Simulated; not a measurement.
# WC (singlet): from Hartree-Fock to the top rungs at distance W1–C2 = 2.353 Å, def2-SVP

How much of the correlation energy of WC (singlet) does each wave-function method recover here?

Program: an electronic-structure code, Gaussian basis. Level of theory: def2-SVP, core rule «outside noble gas», up to 5 orbitals frozen. These are calculated values, not measurements.

To be run: UHF; CCSD(T) on RHF; CCSD(T) on UHF; CISD; CCSDT(Q) on RHF; CCSDT(Q) on UHF; CCSDTQ on RHF; CASSCF and MRCISD+Q, 2 electrons in 2 orbitals; CASSCF and NEVPT2, 2 electrons in 2 orbitals; CASSCF and MRCISD+Q, 10 electrons in 10 orbitals; CASSCF and NEVPT2, 10 electrons in 10 orbitals.

10 further runs of the same task are left out: 5 for a known fault of the program, 5 that didn't finish. Runs told in other sessions of the task aren't counted.

**1. The system**

The geometry derives from a PBE0/def2-TZVP stationary point (not a proven minimum). One bond is set to the value named and the two fragments are kept rigid. No spin-orbit coupling is included. Elements past krypton take def2 core potentials.

2 atoms, charge 0, spin multiplicity 1.

Atoms are counted from 1 here; the program's logs count them from 0.

Bond lengths: W1–C2 2.353 Å.

As a file:

```xyz
2
CW
W     0.00000    0.00000    0.00000
C     0.00000    0.00000    2.35300
```

In the tables R marks a restricted determinant and U an unrestricted one; 'pair' is the active space of 2 electrons in 2 orbitals; 'valence' is the active space of 10 electrons in 10 orbitals; energies count from the table's Hartree-Fock row.

**2. UHF**

Contents of in.yaml:

```yaml
crystal:
  periodic: [false, false, false]
  atoms:
    - {symbol: W, position_ang: [0.000000, 0.000000, 0.000000]}
    - {symbol: C, position_ang: [0.000000, 0.000000, 2.353000]}
basis:
  gaussian: {orbitals: def2-SVP}
magnetization: {spin_polarized: true, initial_magnetization: 0}
hamiltonian: {xc: hf}
output: {orbitals: {seedname: orbitals}}
```

Started as:

```console
$ dft run in.yaml --threads 1 --pin off --events-out ev --progress --plain --max-ram 2816MiB --backend cpu
```

The program printed, cut to the lines that bear on the results:

```text
Functional definition: HF
  name "HF"
  cite "Fock, Z. Phys. 61, 126 (1930) doi:10.1007/BF01340294"
  parent pbe
[...]
461 factors; integrals over basis functions are off by at most 9.4e-4 eV
[...]
mean field -2829.73423413 eV, -103.9908150414 hartree, gradient 2.2e-6 eV, S^2 3.713515; 23 other end points of the search recorded, 0 dependent functions left out
reference -2829.73423413 eV, -103.9908150414 hartree; 10, 10 occupied and 36, 36 virtual orbitals, 461 factors
Total energy: -2829.73423413 eV, -103.9908150414 hartree
```

Wall time 5.5 s (1 thread of AMD EPYC 7R13, shared host).

From the report: ⟨S²⟩ of the determinant 3.714 (pure singlet: 0.00). The determinant of HF (⟨S²⟩ 3.71) is far from a pure spin state, so its energy mixes those of several spin states; that is harmless only where they are near-degenerate.

The unrestricted solution breaks the spin symmetry, so the restricted determinant is unstable here.

**3. CCSD(T) on RHF**

Contents of in.yaml:

```yaml
crystal:
  periodic: [false, false, false]
  atoms:
    - {symbol: W, position_ang: [0.000000, 0.000000, 0.000000]}
    - {symbol: C, position_ang: [0.000000, 0.000000, 2.353000]}
basis:
  gaussian: {orbitals: def2-SVP}
magnetization: {spin_polarized: false}
correlation: {method: ccsd_t, electrons: outside_noble_gas}
```

Launched as before.

The program printed, cut to the lines that bear on the results:

```text
Functional definition: HF
  name "HF"
  cite "Fock, Z. Phys. 61, 126 (1930) doi:10.1007/BF01340294"
  parent pbe
[...]
461 factors; integrals over basis functions are off by at most 9.4e-4 eV
[...]
mean field -2824.79775695 eV, -103.8094028513 hartree, gradient 2.1e-6 eV, S^2 0.000000; 30 other end points of the search recorded, 0 dependent functions left out; unrestricted orbitals would lower it
[...]
determinant -2824.79775695 eV, -103.8094028513 hartree, with singles and doubles -2833.01291387 eV, -104.1113042997 hartree
determinant -2824.50822407 eV, -103.7987627140 hartree, with singles and doubles -2832.98648736 eV, -104.1103331432 hartree
determinant -2824.48695492 eV, -103.7979810871 hartree, with singles and doubles -2832.16520643 eV, -104.0801516257 hartree
determinant -2824.46641151 eV, -103.7972261310 hartree, with singles and doubles -2832.13616793 eV, -104.0790844805 hartree
[...]
determinant -2824.50822407 eV, -103.7987627140 hartree, with singles and doubles -2833.10832375 eV, -104.1148105479 hartree
determinant -2823.67930445 eV, -103.7683004799 hartree, with singles and doubles -2832.71011353 eV, -104.1001765925 hartree
[...]
unrestricted determinant -2829.73423413 eV, -103.9908150414 hartree, S^2 3.7135
5 core orbitals not correlated: weight in the atoms' cores, before any rotation towards them, 0.999 or more for the frozen orbitals, at most 0.000 for the correlated occupied ones
reference -2824.79775695 eV, -103.8094028513 hartree; 5, 5 occupied and 36, 36 virtual orbitals, 461 factors
second order -6.24695013 eV of doubles, -0.00000000 eV of singles
cycle   1  -8.34127551 eV  change    1.1e-5 eV  update   4.8e-6
[...]
cycle   5  -8.34127066 eV  change    1.4e-6 eV  update   1.6e-6
perturbative correction -1.52994110 eV, -0.0562242985 hartree
WARN: the results are in doubt because among natural orbitals full CI differs from the method by +0.239 eV
Total energy: -2834.66896872 eV, -104.1721631927 hartree
In doubt: among natural orbitals full CI differs from the method by +0.239 eV
```

Run time: 13 s. Hardware: 1 thread of AMD EPYC 7R13, shared host.

From the report: correlation -9.8712 eV; T1 0.219; largest double amplitude 0.14. Mind the lines of doubt at the end of the log.

**4. CCSD(T) on UHF**

in.yaml: that of step 3 with these lines changed.

```diff
@@ -7,3 +7,3 @@
   gaussian: {orbitals: def2-SVP}
-magnetization: {spin_polarized: false}
+magnetization: {spin_polarized: true, initial_magnetization: 0}
 correlation: {method: ccsd_t, electrons: outside_noble_gas}
```

The command is unchanged.

The program printed, cut to the lines that bear on the results:

```text
Functional definition: HF
  name "HF"
  cite "Fock, Z. Phys. 61, 126 (1930) doi:10.1007/BF01340294"
  parent pbe
[...]
461 factors; integrals over basis functions are off by at most 9.4e-4 eV
[...]
mean field -2829.73423413 eV, -103.9908150414 hartree, gradient 1.8e-6 eV, S^2 3.713515; 65 other end points of the search recorded, 0 dependent functions left out
determinant -2829.73423413 eV, -103.9908150414 hartree, with singles and doubles -2834.37394130 eV, -104.1613211353 hartree
determinant -2829.72869677 eV, -103.9906115474 hartree, with singles and doubles -2834.38831610 eV, -104.1618493992 hartree
determinant -2829.46618510 eV, -103.9809644214 hartree, with singles and doubles -2833.81481955 eV, -104.1407737897 hartree
determinant -2829.38450344 eV, -103.9779626756 hartree, with singles and doubles -2834.03950888 eV, -104.1490309702 hartree
[...]
determinant -2829.16972725 eV, -103.9700697963 hartree, with singles and doubles -2834.31865508 eV, -104.1592894039 hartree
determinant -2828.23905566 eV, -103.9358682463 hartree, with singles and doubles -2834.37387256 eV, -104.1613186091 hartree
determinant -2828.14216174 eV, -103.9323074602 hartree, with singles and doubles -2834.41592213 eV, -104.1628639022 hartree
[...]
5 core orbitals not correlated: weight in the atoms' cores, before any rotation towards them, 0.999 or more for the frozen orbitals, at most 0.000 for the correlated occupied ones
reference -2829.72869677 eV, -103.9906115474 hartree; 5, 5 occupied and 36, 36 virtual orbitals, 461 factors
second order -3.63641797 eV of doubles, -0.00000000 eV of singles
cycle   1  -4.92966870 eV  change    9.7e-7 eV  update   5.0e-6
perturbative correction -0.57403678 eV, -0.0210954627 hartree
WARN: the results are in doubt because among natural orbitals the method converges to other amplitudes
Total energy: -2835.23240226 eV, -104.1928689934 hartree
In doubt: among natural orbitals the method converges to other amplitudes
```

Run time: 37 s. Hardware: 1 thread of AMD EPYC 7R13, shared host.

From the report: ⟨S²⟩ of the determinant 3.693 (pure singlet: 0.00); correlation -5.5037 eV; T1 0.081; largest double amplitude 0.34. The determinant of CCSD(T) (⟨S²⟩ 3.69) is far from a pure spin state, so its energy mixes those of several spin states; high orders of coupled cluster remove much of that, low ones don't. The program marks this result as in doubt; its last lines say why.

**5. CISD**

Contents of in.yaml:

```yaml
crystal:
  periodic: [false, false, false]
  atoms:
    - {symbol: W, position_ang: [0.000000, 0.000000, 0.000000]}
    - {symbol: C, position_ang: [0.000000, 0.000000, 2.353000]}
basis:
  gaussian: {orbitals: def2-SVP}
correlation: {active_space: {ras: {orbitals: [5, 0, 36], electrons: 10, max_holes: 2, max_particles: 2}, fixed_orbitals: true}}
```

Same command.

The program printed, cut to the lines that bear on the results:

```text
Functional definition: HF
  name "HF"
  cite "Fock, Z. Phys. 61, 126 (1930) doi:10.1007/BF01340294"
  parent pbe
[...]
461 factors; integrals over basis functions are off by at most 9.4e-4 eV
[...]
mean field -2824.79775695 eV, -103.8094028513 hartree, gradient 2.1e-6 eV, S^2 0.000000; 23 other end points of the search recorded, 0 dependent functions left out
reference -2824.79775695 eV, -103.8094028513 hartree; 10, 10 occupied and 36, 36 virtual orbitals, 461 factors
state -2831.38102905 eV, -104.0513336385 hartree
Total energy: -2831.38102905 eV, -104.0513336385 hartree
```

Wall time 2.2 s (1 thread of AMD EPYC 7R13, shared host).

From the report: 23,473 determinants.

**6. CCSDT(Q) on RHF**

Contents of in.yaml:

```yaml
crystal:
  periodic: [false, false, false]
  atoms:
    - {symbol: W, position_ang: [0.000000, 0.000000, 0.000000]}
    - {symbol: C, position_ang: [0.000000, 0.000000, 2.353000]}
basis:
  gaussian: {orbitals: def2-SVP}
magnetization: {spin_polarized: false}
correlation: {method: ccsdt_q, electrons: outside_noble_gas}
```

Same command.

The program printed, cut to the lines that bear on the results:

```text
Functional definition: HF
  name "HF"
  cite "Fock, Z. Phys. 61, 126 (1930) doi:10.1007/BF01340294"
  parent pbe
[...]
837 factors; integrals over basis functions are off by at most 2.1e-7 eV
[...]
mean field -2824.79778550 eV, -103.8094039006 hartree, gradient 1.9e-6 eV, S^2 0.000000; 32 other end points of the search recorded, 0 dependent functions left out; unrestricted orbitals would lower it
[...]
determinant -2824.79778550 eV, -103.8094039006 hartree, with singles and doubles -2833.01294131 eV, -104.1113053080 hartree
determinant -2824.50825882 eV, -103.7987639911 hartree, with singles and doubles -2832.98651676 eV, -104.1103342238 hartree
determinant -2824.48698463 eV, -103.7979821791 hartree, with singles and doubles -2832.16526266 eV, -104.0801536922 hartree
determinant -2824.46791724 eV, -103.7972814656 hartree, with singles and doubles -2832.13555157 eV, -104.0790618299 hartree
[...]
determinant -2823.74489759 eV, -103.7707109833 hartree, with singles and doubles -2832.86910294 eV, -104.1060193454 hartree
determinant -2823.67934405 eV, -103.7683019353 hartree, with singles and doubles -2832.71016614 eV, -104.1001785257 hartree
[...]
unrestricted determinant -2829.73426318 eV, -103.9908161093 hartree, S^2 3.7135
5 core orbitals not correlated: weight in the atoms' cores, before any rotation towards them, 0.999 or more for the frozen orbitals, at most 0.000 for the correlated occupied ones
reference -2824.79778550 eV, -103.8094039006 hartree; 5, 5 occupied and 36, 36 virtual orbitals, 837 factors
second order -6.24699930 eV of doubles, -0.00000000 eV of singles
cycle   1  -6.15059270 eV  change    9.6e-2 eV  update   3.3e-1
[...]
cycle  54  -9.62236801 eV  change   -2.3e-7 eV  update   5.4e-7
perturbative correction -1.18897935 eV, -0.0436941851 hartree
WARN: the results are in doubt because among natural orbitals full CI differs from the method by +0.610 eV
Total energy: -2835.60913286 eV, -104.2067135876 hartree
In doubt: among natural orbitals full CI differs from the method by +0.610 eV
```

Wall time 28 s (1 thread of AMD EPYC 7R13, shared host); peak memory 0.25 GiB.

From the report: correlation -10.8113 eV; T1 0.238; largest double amplitude 0.25. Mind the lines of doubt at the end of the log.

**7. CCSDT(Q) on UHF**

in.yaml: that of step 6 with these lines changed.

```diff
@@ -7,3 +7,3 @@
   gaussian: {orbitals: def2-SVP}
-magnetization: {spin_polarized: false}
+magnetization: {spin_polarized: true, initial_magnetization: 0}
 correlation: {method: ccsdt_q, electrons: outside_noble_gas}
```

Started as:

```console
$ dft run in.yaml --threads 2 --pin off --events-out ev --progress --plain --max-ram 16896MiB --backend cuda --devices 0, --max-vram 18GiB
```

The program printed, cut to the lines that bear on the results:

```text
Functional definition: HF
  name "HF"
  cite "Fock, Z. Phys. 61, 126 (1930) doi:10.1007/BF01340294"
  parent pbe
[...]
837 factors; integrals over basis functions are off by at most 2.1e-7 eV
[...]
mean field -2829.73426319 eV, -103.9908161093 hartree, gradient 2.8e-6 eV, S^2 3.713520; 69 other end points of the search recorded, 0 dependent functions left out
determinant -2829.73426319 eV, -103.9908161093 hartree, with singles and doubles -2834.37395709 eV, -104.1613217154 hartree
determinant -2829.72872514 eV, -103.9906125900 hartree, with singles and doubles -2834.38833168 eV, -104.1618499717 hartree
determinant -2829.46620339 eV, -103.9809650936 hartree, with singles and doubles -2833.81483061 eV, -104.1407741962 hartree
determinant -2829.38451780 eV, -103.9779632033 hartree, with singles and doubles -2834.03951486 eV, -104.1490311900 hartree
[...]
determinant -2828.23909393 eV, -103.9358696525 hartree, with singles and doubles -2834.37387508 eV, -104.1613187014 hartree
determinant -2828.14219920 eV, -103.9323088368 hartree, with singles and doubles -2834.41592669 eV, -104.1628640699 hartree
5 core orbitals not correlated: weight in the atoms' cores, before any rotation towards them, 0.999 or more for the frozen orbitals, at most 0.000 for the correlated occupied ones
reference -2829.72872514 eV, -103.9906125900 hartree; 5, 5 occupied and 36, 36 virtual orbitals, 837 factors
second order -3.63641432 eV of doubles, -0.00000000 eV of singles
cycle   1  -4.09218900 eV  change   -4.6e-1 eV  update   1.1e-1
[...]
cycle  30  -5.74140485 eV  change    1.1e-7 eV  update   7.9e-7
perturbative correction -0.07590723 eV, -0.0027895391 hartree
WARN: the results are in doubt because among natural orbitals full CI differs from the method by +1.504 eV
Total energy: -2835.54603722 eV, -104.2043948658 hartree
In doubt: among natural orbitals full CI differs from the method by +1.504 eV
```

Run time: 51 s. Hardware: 1 × H100 (card shared with other runs) with 2 threads of AMD EPYC 7R13, shared host; peak host memory 0.86 GiB.

From the report: ⟨S²⟩ of the determinant 3.693 (pure singlet: 0.00); correlation -5.8173 eV; T1 0.135; largest double amplitude 0.72. The determinant of CCSDT(Q) (⟨S²⟩ 3.69) is far from a pure spin state, so its energy mixes those of several spin states; high orders of coupled cluster remove much of that, low ones don't. The program marks this result as in doubt; its last lines say why.

**8. CCSDTQ on RHF**

Contents of in.yaml:

```yaml
crystal:
  periodic: [false, false, false]
  atoms:
    - {symbol: W, position_ang: [0.000000, 0.000000, 0.000000]}
    - {symbol: C, position_ang: [0.000000, 0.000000, 2.353000]}
basis:
  gaussian: {orbitals: def2-SVP}
magnetization: {spin_polarized: false}
correlation: {method: ccsdtq, electrons: outside_noble_gas}
```

The command is unchanged.

The program printed, cut to the lines that bear on the results:

```text
Functional definition: HF
  name "HF"
  cite "Fock, Z. Phys. 61, 126 (1930) doi:10.1007/BF01340294"
  parent pbe
[...]
837 factors; integrals over basis functions are off by at most 2.1e-7 eV
[...]
mean field -2824.79778550 eV, -103.8094039006 hartree, gradient 2.2e-6 eV, S^2 0.000000; 33 other end points of the search recorded, 0 dependent functions left out; unrestricted orbitals would lower it
[...]
determinant -2824.79778550 eV, -103.8094039006 hartree, with singles and doubles -2833.01293384 eV, -104.1113050336 hartree
determinant -2824.50825882 eV, -103.7987639911 hartree, with singles and doubles -2832.98651621 eV, -104.1103342036 hartree
determinant -2824.48698463 eV, -103.7979821791 hartree, with singles and doubles -2832.16525667 eV, -104.0801534720 hartree
[...]
determinant -2824.50825882 eV, -103.7987639911 hartree, with singles and doubles -2833.10835351 eV, -104.1148116417 hartree
determinant -2823.74489759 eV, -103.7707109834 hartree, with singles and doubles -2832.86909376 eV, -104.1060190081 hartree
determinant -2823.67934405 eV, -103.7683019353 hartree, with singles and doubles -2832.71015897 eV, -104.1001782623 hartree
[...]
unrestricted determinant -2829.73426318 eV, -103.9908161090 hartree, S^2 3.7135
5 core orbitals not correlated: weight in the atoms' cores, before any rotation towards them, 0.999 or more for the frozen orbitals, at most 0.000 for the correlated occupied ones
reference -2824.79778550 eV, -103.8094039006 hartree; 5, 5 occupied and 36, 36 virtual orbitals, 837 factors
second order -6.24699935 eV of doubles, -0.00000000 eV of singles
cycle   1  -6.15059600 eV  change    9.6e-2 eV  update   3.3e-1
[...]
cycle  23  -9.84829651 eV  change   -1.5e-7 eV  update   2.2e-7
Total energy: -2834.64608202 eV, -104.1713221220 hartree
```

Run time: 72 s. Hardware: 1 × H100 (card shared with other runs) with 2 threads of AMD EPYC 7R13, shared host; peak host memory 1.7 GiB.

From the report: correlation -9.8483 eV; T1 0.234; largest double amplitude 0.28.

**9. CASSCF and MRCISD+Q, 2 electrons in 2 orbitals**

in.yaml: that of step 8 with these lines changed.

```diff
@@ -7,3 +7,2 @@
   gaussian: {orbitals: def2-SVP}
-magnetization: {spin_polarized: false}
-correlation: {method: ccsdtq, electrons: outside_noble_gas}
+correlation: {method: fic_mrcisd_q, electrons: outside_noble_gas, active_space: {window: {electrons: 2, orbitals: 2}}}
```

Started as:

```console
$ dft run in.yaml --threads 1 --pin off --events-out ev --progress --plain --max-ram 2816MiB --backend cpu
```

The program printed, cut to the lines that bear on the results:

```text
Functional definition: HF
  name "HF"
  cite "Fock, Z. Phys. 61, 126 (1930) doi:10.1007/BF01340294"
  parent pbe
[...]
461 factors; integrals over basis functions are off by at most 9.4e-4 eV
[...]
mean field -2824.79775695 eV, -103.8094028513 hartree, gradient 2.1e-6 eV, S^2 0.000000; 23 other end points of the search recorded, 0 dependent functions left out; unrestricted orbitals would lower it
reference -2824.50822407 eV, -103.7987627140 hartree; 10, 10 occupied and 36, 36 virtual orbitals, 461 factors
state -2826.43916275 eV, -103.8697234019 hartree
contracted CI cycle   1: correlation 0.00000000 eV, 0.0000000000 hartree, residual 1.74e1 eV
contracted CI cycle   2: correlation -5.18106829 eV, -0.1904007477 hartree, residual 3.54e0 eV
contracted CI cycle   3: correlation -5.53561495 eV, -0.2034300971 hartree, residual 1.73e0 eV
[...]
contracted CI cycle   7: correlation -5.68645995 eV, -0.2089735487 hartree, residual 1.76e-1 eV
contracted CI cycle   8: correlation -5.68735409 eV, -0.2090064078 hartree, residual 7.83e-2 eV
contracted CI cycle   9: correlation -5.68754303 eV, -0.2090133513 hartree, residual 3.49e-2 eV
contracted CI cycle  10: correlation -5.68758340 eV, -0.2090148349 hartree, residual 1.78e-2 eV
contracted CI cycle  11: correlation -5.68759387 eV, -0.2090152196 hartree, residual 9.08e-3 eV
contracted CI cycle  12: correlation -5.68759629 eV, -0.2090153084 hartree, residual 4.15e-3 eV
contracted CI cycle  13: correlation -5.68759687 eV, -0.2090153296 hartree, residual 2.15e-3 eV
contracted CI cycle  14: correlation -5.68759702 eV, -0.2090153355 hartree, residual 1.13e-3 eV
contracted CI cycle  15: correlation -5.68759707 eV, -0.2090153370 hartree, residual 5.68e-4 eV
state -2826.43916275 eV, -103.8697234019 hartree; corrected -2833.36857822 eV, -104.1243747233 hartree
Total energy: -2833.36857822 eV, -104.1243747233 hartree
```

Wall time 7.5 s (1 thread of AMD EPYC 7R13, shared host).

From the report: 4 determinants; active occupations 1.51, 0.49.

**10. CASSCF and NEVPT2, 2 electrons in 2 orbitals**

Contents of in.yaml:

```yaml
crystal:
  periodic: [false, false, false]
  atoms:
    - {symbol: W, position_ang: [0.000000, 0.000000, 0.000000]}
    - {symbol: C, position_ang: [0.000000, 0.000000, 2.353000]}
basis:
  gaussian: {orbitals: def2-SVP}
correlation: {method: sc_nevpt2, electrons: outside_noble_gas, active_space: {window: {electrons: 2, orbitals: 2}}}
```

The command is unchanged.

The program printed, cut to the lines that bear on the results:

```text
Functional definition: HF
  name "HF"
  cite "Fock, Z. Phys. 61, 126 (1930) doi:10.1007/BF01340294"
  parent pbe
[...]
461 factors; integrals over basis functions are off by at most 9.4e-4 eV
[...]
mean field -2824.79775695 eV, -103.8094028513 hartree, gradient 2.1e-6 eV, S^2 0.000000; 23 other end points of the search recorded, 0 dependent functions left out; unrestricted orbitals would lower it
reference -2824.50822407 eV, -103.7987627140 hartree; 10, 10 occupied and 36, 36 virtual orbitals, 461 factors
state -2826.43916275 eV, -103.8697234019 hartree
state -2826.43916275 eV, -103.8697234019 hartree; corrected -2831.66554860 eV, -104.0617895392 hartree
Total energy: -2831.66554860 eV, -104.0617895392 hartree
```

Run time: 7.5 s. Hardware: 1 thread of AMD EPYC 7R13, shared host.

From the report: 4 determinants; active occupations 1.51, 0.49.

[end of part 1 of 2]
